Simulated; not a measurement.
# ZnS: rattled cells, part 2 of 2

This session takes ZnS and sets out to see what random moves of the atoms cost.

DFT PBE, scalar-relativistic, plane waves, PAW. Earlier steps stand in the parts before.

## (6) rms move = 0.047 Å

File input.yaml:

```yaml
crystal:
  lattice:
    - [5.3884467093, 0.1145499262, -0.0425022352]
    - [-0.1145499262, -5.3268503476, 0.0395660568]
    - [0.0425022352, 0.0395660568, -5.3389733832]
  atoms:
    - { symbol: Zn, position: [0.0012196662, 0.4964630418, 0.4976193962] }
    - { symbol: Zn, position: [0.5049101907, 0.0003977134, 0.4956549754] }
    - { symbol: Zn, position: [0.4932422324, 0.4920800989, 0.0136631351] }
    - { symbol: Zn, position: [-0.0004150531, 0.00345352, -0.0010874718] }
    - { symbol: S, position: [0.7461978215, 0.7545326077, 0.7499736632] }
    - { symbol: S, position: [0.2557696975, 0.245281957, 0.7530717874] }
    - { symbol: S, position: [0.2508437975, 0.7555188062, 0.2503772824] }
    - { symbol: S, position: [0.7482316472, 0.252272255, 0.240727232] }
basis:
  ecutwfc: 420
kpoints:
  mp_grid: { grid: [6, 6, 6] }
hamiltonian:
  xc: pbe
scf:
  occupations: { method: gaussian, width: 0.05 }
output:
  forces: true
  stress: true
  eigenvalues: true
  write_density: true
  write_potential: true
  elf: true
  volumetric_format: npy
```

Command:

```
dft run input.yaml --threads 1 --pin off --max-ram 2560MiB --backend cpu --events-out ev --progress --plain --runs-dir out
```

Log:

```text
[... 32 lines left out ...]
SCF 1 converged in 7 iterations: F = -16890.706456 eV  dr2 = 6.79e-8
SCF converged after 7 iterations
Free energy (F): -16890.706456 eV
Harris-Foulkes:  -16890.706456 eV  (|F-HF|=8.48e-8)
Internal energy: -16890.706456 eV  (E = F + TS)
E sigma→0 (E₀):  -16890.706456 eV
Fermi energy:    7.329419 eV
--- Per-component energies (eV) ---
  E_band       = 41.056997
  E_kinetic    = 956.848885
  E_local      = -8090.215888  (includes V_loc(G=0)·N_el)
  E_nonlocal   = 2569.855939
  E_hartree    = 3385.868453
  E_xc         = -939.572380
  E_vxc        = -560.838662  (∫ρ·V_xc dr)
  E_paw        = -9712.481081  (= ΣΔE_a)
  E_vpaw       = -1606.325428  (= ΣTr[D̂ρ^β])
  E_aug_tail   = -0.001456  (compensation charges beyond the density's cutoff)
  E_ewald      = -5061.008928
  E_smearing   = -0.000000  (= −TS)
  E_closure    = -0.000000  (closes the sum)
  Σ components = -16890.706456   (vs F -16890.706456, Δ=0.00e0)
--- Forces (eV/Å), atoms counted from 1 ---
  atom   1  Zn     0.02179487    -0.08887196    -0.46733488
  atom   2  Zn     0.10271044     0.05931763    -0.42101111
  atom   3  Zn     0.19060265    -0.44190028     0.27083683
  atom   4  Zn     0.04583727     0.31816088    -0.13052213
  atom   5  S     -0.00789039     0.40155049     0.16343155
  atom   6  S     -0.24590077    -0.32606618     0.59183846
  atom   7  S     -0.30325460     0.10290697     0.22598643
  atom   8  S      0.19610121    -0.02510448    -0.23321193
  max |Σ_I F_I| component: 1.32e-5 eV/Å
--- Stress (GPa, compression-positive) ---
        4.075874      -2.806417       0.568801
       -2.806417       4.450809       1.148525
        0.568801       1.148525       4.304824
  P = ⅓ Tr σ = 4.2772 GPa (42.772 kbar)
--- Band table (eV; the first three rows and the last of 112) ---
  k-point 0: bands = ["-7.1932", "-5.9792", "-5.8725", "-5.7091", "-0.3711", "-0.3585", "-0.3438", "-0.2997", "-0.2810", "-0.2575", "0.0363", "0.0488", "0.0809", "0.0894", "0.1130", "0.1462", "0.2500", "0.2528", "0.3236", "0.3398", "0.3411", "0.4553", "0.4838", "0.4926", "1.4330", "1.4897", "1.6054", "3.6190", "3.7368", "3.8388", "3.9011", "3.9955", "4.0804", "6.0622", "6.2109", "6.2805", "8.3783", "9.3168", "9.4128", "9.6636", "10.1574", "10.3388", "10.3953", "12.2145"]
  k-point 1: bands = ["-7.1204", "-6.0143", "-5.9240", "-5.7240", "-0.3704", "-0.3197", "-0.3091", "-0.2916", "-0.2736", "-0.2441", "0.0108", "0.0387", "0.0652", "0.0790", "0.1049", "0.1266", "0.2437", "0.2558", "0.3122", "0.3235", "0.3340", "0.3646", "0.5155", "0.5387", "1.4384", "1.5337", "1.8925", "3.5957", "3.6825", "3.7568", "3.7840", "3.8363", "4.2012", "5.5914", "5.8845", "6.0926", "9.0121", "9.5172", "9.7982", "10.0607", "10.4310", "10.6205", "10.7475", "12.1969"]
  k-point 2: bands = ["-6.9170", "-6.2424", "-5.9461", "-5.7337", "-0.3808", "-0.3111", "-0.2370", "-0.2309", "-0.2173", "-0.1862", "-0.0586", "-0.0174", "0.0390", "0.0555", "0.1076", "0.1427", "0.2232", "0.2341", "0.2671", "0.2720", "0.2918", "0.3194", "0.6208", "0.6336", "1.4138", "1.5163", "2.6481", "3.3551", "3.4341", "3.5001", "3.5231", "4.1512", "4.5411", "4.6036", "5.3491", "5.6287", "9.8960", "10.1034", "10.7345", "10.8965", "11.0890", "11.4648", "11.5692", "11.7087"]
  k-point 111: bands = ["-6.3782", "-6.2272", "-6.1898", "-5.9711", "-0.2227", "-0.2102", "-0.1893", "-0.1748", "-0.1596", "-0.1507", "-0.1233", "-0.0988", "0.2409", "0.2694", "0.2752", "0.2771", "0.2782", "0.2842", "0.2987", "0.3078", "0.3922", "0.4501", "0.4731", "0.5024", "0.5841", "0.6984", "0.7392", "0.8500", "5.0266", "5.1867", "5.1993", "5.2548", "5.3004", "5.3409", "5.4251", "5.4925", "9.3433", "9.4102", "9.5802", "9.8113", "12.7219", "12.8613", "12.9605", "13.0181"]
```

Wall time 43 s (1 thread of Intel Xeon 6975P-C (Granite Rapids), shared host); peak memory 0.77 GiB.

Density in a lattice plane of the grid's cell (edges 5.39 and 5.34 Å, at 0.000 of the third edge), which holds Zn.

Values in e/Å³, 12 rows by 12 columns:
```
 7.63  1.97  0.36  0.14  0.07  0.03  0.02  0.04  0.07  0.14  0.36  1.90
 0.52  0.38  0.24  0.18  0.12  0.07  0.05  0.07  0.12  0.18  0.24  0.36
 0.14  0.15  0.18  0.20  0.17  0.13  0.13  0.13  0.17  0.20  0.18  0.15
 0.06  0.07  0.12  0.18  0.22  0.31  0.44  0.31  0.22  0.18  0.12  0.08
 0.03  0.04  0.07  0.14  0.30  1.62  6.01  1.92  0.33  0.14  0.07  0.04
-0.02  0.01  0.05  0.13  0.44  5.76 36.56  8.11  0.51  0.13  0.05  0.01
 0.02  0.03  0.07  0.14  0.32  1.87  8.12  2.53  0.37  0.13  0.06  0.03
 0.05  0.07  0.12  0.18  0.23  0.35  0.53  0.38  0.23  0.16  0.10  0.06
 0.12  0.13  0.17  0.20  0.19  0.15  0.15  0.15  0.18  0.18  0.15  0.12
 0.49  0.33  0.21  0.18  0.13  0.08  0.06  0.08  0.12  0.17  0.22  0.35
 6.98  1.74  0.33  0.14  0.07  0.04  0.02  0.04  0.08  0.14  0.36  1.91
45.72  6.93  0.48  0.13  0.06  0.02 -0.01  0.03  0.06  0.13  0.50  7.25
```
Columns run along the first of these edges and rows up along the second, over one cell in 12 and 12 even steps from the bottom left corner. Atoms in the plane (fractional): Zn at (0.50, 0.50), Zn at (1.00, 1.00).

ELF in the same plane.

Ten even steps from '0' (0.00) to '9' (0.60):
```
000222221000000012222200
012234442100000134443221
223346765310011356764332
223468987531113578987432
223589998532223579998642
113578987432223468997531
011356764322222346775421
000123433221012233443210
000012222200000222221100
000001222200000122211000
000012222200000232211000
001134443321001233332100
012356764332222335554210
113578987532223467875321
223579998642223578986432
223468987532113578876432
222346765321012356654332
012233443210001234433221
000222221000000012222200
000122210000000001222100
```
Columns run along the first of these edges and rows up along the second, over one cell in 24 and 20 even steps from the bottom left corner. Atoms in the plane (fractional): Zn at (0.50, 0.50), Zn at (1.00, 1.00).

Both are smooth fields of the valence electrons: close to the nuclei they are not physical.

The highest ELF values outside the cores: 0.90 on the S–Zn line, 0.8 Å from S.

## (7) Point rms move = 0.051 Å

File input.yaml:

```yaml
crystal:
  lattice:
    - [5.4093, 0.0, 0.0]
    - [0.0, -5.4093, 0.0]
    - [0.0, 0.0, -5.4093]
  atoms:
    - { symbol: Zn, position: [-0.0012095221, 0.5069127545, 0.4993248983] }
    - { symbol: Zn, position: [0.495450818, -0.0061486837, 0.5130555237] }
    - { symbol: Zn, position: [0.4983866091, 0.5026909254, -0.0001898701] }
    - { symbol: Zn, position: [0.005786349, 0.003925635, 0.0024763048] }
    - { symbol: S, position: [0.7560108532, 0.7470107523, 0.7488940181] }
    - { symbol: S, position: [0.2446670488, 0.2470097915, 0.7498178062] }
    - { symbol: S, position: [0.2593300666, 0.7520211404, 0.2452136769] }
    - { symbol: S, position: [0.7415777774, 0.2465776847, 0.2414076421] }
basis:
  ecutwfc: 420
kpoints:
  mp_grid: { grid: [6, 6, 6] }
hamiltonian:
  xc: pbe
scf:
  occupations: { method: gaussian, width: 0.05 }
output:
  forces: true
  stress: true
  eigenvalues: true
```

Command:

```
dft run input.yaml --threads 1 --pin off --max-ram 2560MiB --backend cpu --events-out ev --progress --plain --runs-dir out
```

Log, cut to the lines that bear on the results:

```text
Warning: RAYON_NUM_THREADS=1 ignored (pool sized by the plan → 1); use --threads N
[...]
[... 4 set-up lines as earlier in the session ...]
[...]
Crystal: 8 atoms, lattice volume = 158.279 Å³
Basis set: ecut = 420 eV, 3071 PW (Γ), exchange–correlation on 80×80×80 points (8 copies of the dense FFT grid, shifted against one another)
Bands: 44, of which v1, the nominal top of the filled ones, is band 36 counted from 1 (35 counted from 0)
[... 2 set-up lines as earlier in the session ...]
k-points: 112 of 216 (time reversal used)
[...]
SCF iter   7: F=-16890.852213 eV  HF=-16890.852213 eV  |F-HF|=4.10e-8  |Δ(HF+E_count)|=   2.56e-7  Δρ=5.76e-6  dr2=3.48e-8  ethr=1.39e-10  ⟨swp⟩=7.1  Hψ=19927  notcnv=0
[...]
SCF converged after 7 iterations
Free energy (F): -16890.852213 eV
[...]
E sigma→0 (E₀):  -16890.852213 eV
Fermi energy:    6.812020 eV
[...]
--- Forces (eV/Å), atoms counted from 1 ---
  atom   1  Zn     0.03811773     0.36128485     0.40458018
  atom   2  Zn     0.23895067    -0.19171748     0.30061887
  atom   3  Zn     0.10244765     0.19898449     0.22791491
  atom   4  Zn    -0.24659025     0.12854930    -0.07783557
  atom   5  S     -0.15275808    -0.16236198    -0.20275487
  atom   6  S      0.16879835    -0.34738233     0.14495731
  atom   7  S     -0.41947074     0.04650701    -0.27080047
  atom   8  S      0.27050369    -0.03386183    -0.52667339
[...]
--- Stress (GPa, compression-positive) ---
        1.498121       0.838389       0.487404
        0.838389       1.533035       0.132689
        0.487404       0.132690       1.512204
  P = ⅓ Tr σ = 1.5145 GPa (15.145 kbar)
--- Band table (eV; the first three rows and the last of 112) ---
[...]
```

Wall time 32 s (1 thread of Intel Xeon 6975P-C (Granite Rapids), shared host); peak memory 0.79 GiB.

## (8) rms move = 0.085 Å

File input.yaml:

```yaml
crystal:
  lattice:
    - [5.6132515995, 0.0725451967, -0.2130356532]
    - [-0.0725451967, -5.275272937, -0.0599181066]
    - [0.2130356532, -0.0599181066, -5.410790947]
  atoms:
    - { symbol: Zn, position: [-0.0062321685, 0.4955185856, 0.4994962106] }
    - { symbol: Zn, position: [0.4923427045, -0.0115794378, 0.5025265764] }
    - { symbol: Zn, position: [0.4960405754, 0.5023504004, -0.0028796459] }
    - { symbol: Zn, position: [0.0011266569, 0.0057753767, 0.0086747474] }
    - { symbol: S, position: [0.7595260366, 0.7604681348, 0.7502731094] }
    - { symbol: S, position: [0.2486960515, 0.2613002812, 0.7563935652] }
    - { symbol: S, position: [0.2677480925, 0.7480795767, 0.2591533859] }
    - { symbol: S, position: [0.7407520511, 0.2380870824, 0.2263620511] }
basis:
  ecutwfc: 420
kpoints:
  mp_grid: { grid: [6, 6, 6] }
hamiltonian:
  xc: pbe
scf:
  occupations: { method: gaussian, width: 0.05 }
output:
  forces: true
  stress: true
  eigenvalues: true
```

Command:

```
dft run input.yaml --threads 1 --pin off --max-ram 2560MiB --backend cpu --events-out ev --progress --plain --runs-dir out
```

Log, cut to the lines that bear on the results:

```text
Warning: RAYON_NUM_THREADS=1 ignored (pool sized by the plan → 1); use --threads N
[...]
[... 4 set-up lines as earlier in the session ...]
[...]
Crystal: 8 atoms, lattice volume = 159.931 Å³
Basis set: ecut = 420 eV, 3127 PW (Γ), exchange–correlation on 80×72×80 points (8 copies of the dense FFT grid, shifted against one another)
Bands: 44, of which v1, the nominal top of the filled ones, is band 36 counted from 1 (35 counted from 0)
[... 2 set-up lines as earlier in the session ...]
k-points: 112 of 216 (time reversal used)
[...]
SCF iter   7: F=-16890.506224 eV  HF=-16890.506224 eV  |F-HF|=8.52e-8  |Δ(HF+E_count)|=   2.14e-7  Δρ=9.43e-6  dr2=9.67e-8  ethr=1.39e-10  ⟨swp⟩=7.2  Hψ=19899  notcnv=0
[...]
SCF converged after 7 iterations
Free energy (F): -16890.506224 eV
[...]
E sigma→0 (E₀):  -16890.506224 eV
Fermi energy:    6.667928 eV
[...]
--- Forces (eV/Å), atoms counted from 1 ---
  atom   1  Zn    -0.17366220     0.28232986     0.08760368
  atom   2  Zn     0.28641422    -0.29639147    -0.43105179
  atom   3  Zn     0.22865553     0.21394836     0.09387001
  atom   4  Zn     0.38386611     0.74404678     0.13400711
  atom   5  S     -0.10648976     0.02194747     0.22305901
  atom   6  S      0.24916027     0.08739580     0.57204905
  atom   7  S     -0.87394120    -0.15381678     0.41103767
  atom   8  S      0.00601764    -0.89947810    -1.09057095
[...]
--- Stress (GPa, compression-positive) ---
        0.031999      -1.198352       4.333869
       -1.198352       2.201483      -0.374201
        4.333869      -0.374201       1.503628
  P = ⅓ Tr σ = 1.2457 GPa (12.457 kbar)
--- Band table (eV; the first three rows and the last of 112) ---
[...]
```

Wall time 32 s (1 thread of Intel Xeon 6975P-C (Granite Rapids), shared host); peak memory 0.79 GiB.

## (9) Results of the scan

All points in order; energies are free energies above the reference cell:

```csv
rms move (Å),ΔE (meV/atom),largest force (eV/Å),shortest distance (Å),pressure (GPa),gap on the mesh (eV)
0.000,0.0,0.00,2.34,1.4,2.10
0.035,24.9,0.67,2.26,0.6,1.88
0.047,27.3,0.72,2.27,4.3,2.10
0.051,9.1,0.59,2.29,1.5,2.05
0.085,52.4,1.41,2.22,1.2,1.79
0.466,743.0,5.89,1.94,0.6,0.47
```

## (10) What came out

The summary covers parts 1 to 2.

| quantity | value |
| --- | --- |
| costliest cell | 743.0 meV/atom at an rms move of 0.466 Å |

**Reading.** The cost runs from 9.1 to 743.0 meV/atom. Energy over the square of the rms move lies between 3.4 and 20.6 eV/Å² per atom; a harmonic solid under isotropic random moves would keep it roughly constant, while strain and close contacts change it. The gap on the mesh stays between 0.47 and 2.10 eV.
